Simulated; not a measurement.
# Li2 (lithium dimer): a chain of runs

We compute the energy (singlet Li2, r2SCAN/3-21G), then the energy (doublet Li, U-r2SCAN/3-21G), then the energy (doublet Li, U-r2SCAN/3-21G), then the energy (doublet Li, U-r2SCAN/3-21G), then the energy (doublet Li, U-r2SCAN/3-21G) of Li2 and its partners. 

The results are computed with an electronic-structure code.

**What was measured.**

NIST-JANAF tables quotes, for the gas at 298.15 K: atomisation enthalpy 102.7 kJ/mol.

How close the calculation comes is told below.

### Step 1. The system as given

Li2: 2 atoms, total charge 0, spin state singlet. SMILES: `[Li][Li]`. Geometry: the measured bond length.

Bond lengths: Li1–Li2 2.673 Å.

### Step 2. The energy at r2SCAN/3-21G (run 1)

run.yaml reads:

```yaml
crystal:
  periodic: [false, false, false]
  atoms:
    - {symbol: Li, position_ang: [0.000000, 0.000000, 0.000000]}
    - {symbol: Li, position_ang: [0.000000, 0.000000, 2.672900]}
basis:
  gaussian:
    orbitals: 3-21G.json
hamiltonian:
  xc: {name: r2SCAN}
magnetization:
  spin_polarized: false
```

The basis set 3-21G is read from a file made from the Basis Set Exchange's data (not shown).

On the command line:

```
$ dft run run.yaml --threads 1 --pin off --max-ram 2610MiB --events-out events.jsonl --progress --plain --runs-dir runs
```

What it wrote:

```text
Warning: RAYON_NUM_THREADS=1 ignored (pool sized by the plan → 1); use --threads N
Functional definition: r2SCAN
  name "r2SCAN"
  parameter k0 = 0.174
  parameter k1 = 0.065
  parameter a1 = 4.9479
  exchange = r2scan_x(k0 = k0, k1 = k1, a1 = a1)
  correlation = r2scan_c
234 factors; integrals over basis functions are off by at most 1.4e-4 eV
mean field evaluation 1: about -404.8815 eV, gradient 3.0e0 eV
mean field evaluation 2: about -404.9981 eV, gradient 1.4e0 eV
mean field evaluation 4: about -405.0224 eV, gradient 1.6e-1 eV
mean field evaluation 8: about -405.0227 eV, gradient 8.6e-4 eV
mean field -405.02269927 eV, -14.8843096640 hartree, gradient 6.7e-5 eV, S^2 0.000000; 0 other end points of the search recorded, 0 dependent functions left out
reference -405.02270923 eV, -14.8843100299 hartree; 3, 3 occupied and 15, 15 virtual orbitals, 234 factors
Total energy: -405.02270923 eV, -14.8843100299 hartree
```

Wall time 0.77 s (1 thread of Arm Neoverse V1, shared host).

### Step 3. The Li atom: the energy at U-r2SCAN/3-21G (run 2)

molecule.yaml reads:

```yaml
crystal:
  periodic: [false, false, false]
  atoms:
    - {symbol: Li, position_ang: [0.000000, 0.000000, 2.672900]}
basis:
  gaussian:
    orbitals: 3-21G.json
magnetization:
  spin_polarized: true
  initial_magnetization: 1
hamiltonian:
  xc: {name: r2SCAN}
```

The basis set 3-21G is read from a file made from the Basis Set Exchange's data (not shown).

Run the same way, it converges to -7.42716 Eh (log not shown).

### Step 4. Li among ghost functions: a single-point energy at U-r2SCAN/3-21G (with ghost functions) (run 3)

in.yaml reads:

```yaml
crystal:
  periodic: [false, false, false]
  atoms:
    - {symbol: Li, position_ang: [0.000000, 0.000000, 2.672900]}
basis:
  gaussian:
    orbitals: 3-21G.json
    ghost_atoms: [{symbol: Li, position_ang: [0.000000, 0.000000, 0.000000]}]
hamiltonian: {xc: r2scan}
magnetization: {spin_polarized: true, initial_magnetization: 1}
```

The basis set 3-21G is read from a file made from the Basis Set Exchange's data (not shown).

On the command line:

```
$ dft run in.yaml --threads 1 --pin off --max-ram 2610MiB --events-out events.jsonl --progress --plain --runs-dir runs
```

What it wrote:

```text
Warning: RAYON_NUM_THREADS=1 ignored (pool sized by the plan → 1); use --threads N
[... 7 set-up lines as earlier in the session ...]
196 factors; their error is unknown
mean field evaluation 1: about -202.1311 eV, gradient 3.0e-1 eV
mean field evaluation 2: about -202.1325 eV, gradient 4.0e-2 eV
mean field evaluation 4: about -202.1256 eV, gradient 2.9e-3 eV
mean field evaluation 8: about -202.1256 eV, gradient 3.1e-5 eV
mean field -202.12556947 eV, -7.4279776722 hartree, gradient 2.5e-5 eV, S^2 0.750000; 0 other end points of the search recorded, 0 dependent functions left out
reference -202.12560550 eV, -7.4279789966 hartree; 2, 1 occupied and 16, 17 virtual orbitals, 196 factors
Total energy: -202.12560550 eV, -7.4279789966 hartree
```

Wall time 1.1 s (1 thread of Arm Neoverse V1, shared host); peak memory 0.1 GiB.

### Step 5. The Li atom: a single-point energy at U-r2SCAN/3-21G (run 4)

molecule.yaml reads:

```yaml
crystal:
  periodic: [false, false, false]
  atoms:
    - {symbol: Li, position_ang: [0.000000, 0.000000, 0.000000]}
basis:
  gaussian: {orbitals: 3-21G.json}
magnetization: {spin_polarized: true, initial_magnetization: 1}
hamiltonian: {xc: r2scan}
```

The basis set 3-21G is read from a file made from the Basis Set Exchange's data (not shown).

Run the same way, it converges to -7.42716 Eh (log not shown).

### Step 6. Li among ghost functions: a single-point energy at U-r2SCAN/3-21G (with ghost functions) (run 5)

run.yaml reads:

```yaml
crystal:
  periodic: [false, false, false]
  atoms:
    - {symbol: Li, position_ang: [0.000000, 0.000000, 0.000000]}
basis:
  gaussian:
    orbitals: 3-21G.json
    ghost_atoms: [{symbol: Li, position_ang: [0.000000, 0.000000, 2.672900]}]
magnetization: {spin_polarized: true, initial_magnetization: 1}
hamiltonian: {xc: r2scan}
```

The basis set 3-21G is read from a file made from the Basis Set Exchange's data (not shown).

Run the same way, it converges to -7.42798 Eh (log not shown).

### Step 7. What came out

| quantity | value |
| --- | --- |
| run 1, r2SCAN/3-21G: total energy | -14.88431 Eh |
| Li atom, run 2: total energy | -7.42716 Eh |
| Li atom, run 2: ⟨S²⟩ | 0.750 |
| Li among ghost functions, run 3: total energy | -7.42798 Eh |
| Li among ghost functions, run 3: ⟨S²⟩ | 0.750 |
| Li atom, run 4: total energy | -7.42716 Eh |
| Li atom, run 4: ⟨S²⟩ | 0.750 |
| Li among ghost functions, run 5: total energy | -7.42798 Eh |
| Li among ghost functions, run 5: ⟨S²⟩ | 0.750 |
| electronic atomisation energy | 0.816 eV |
| interaction energy of the rigid parts Li and Li (parts in their own basis; closest atoms 2.67 Å apart) | -0.816 eV |
| interaction energy of the rigid parts Li and Li (parts in the whole basis, counterpoise; closest atoms 2.67 Å apart) | -0.771 eV |

Taking the molecule apart into free atoms costs 0.82 eV (18.8 kcal/mol), before zero-point energy and without spin-orbit coupling. With the thermal term of revPBE0/def2-mTZVP and the atoms' spin-orbit lowering this is an atomisation enthalpy of 79 kJ/mol at 298 K; the measured one is 103 kJ/mol (NIST-JANAF tables), an error of -23 kJ/mol. The interaction energy of the rigid parts Li and Li (parts in their own basis; closest atoms 2.67 Å apart) is −0.82 eV (−78.7 kJ/mol): the parts attract. Without counterpoise this holds the superposition error of the basis. The interaction energy of the rigid parts Li and Li (parts in the whole basis, counterpoise; closest atoms 2.67 Å apart) is −0.77 eV (−74.4 kJ/mol): the parts attract. The basis-set superposition error is 4.3 kJ/mol.
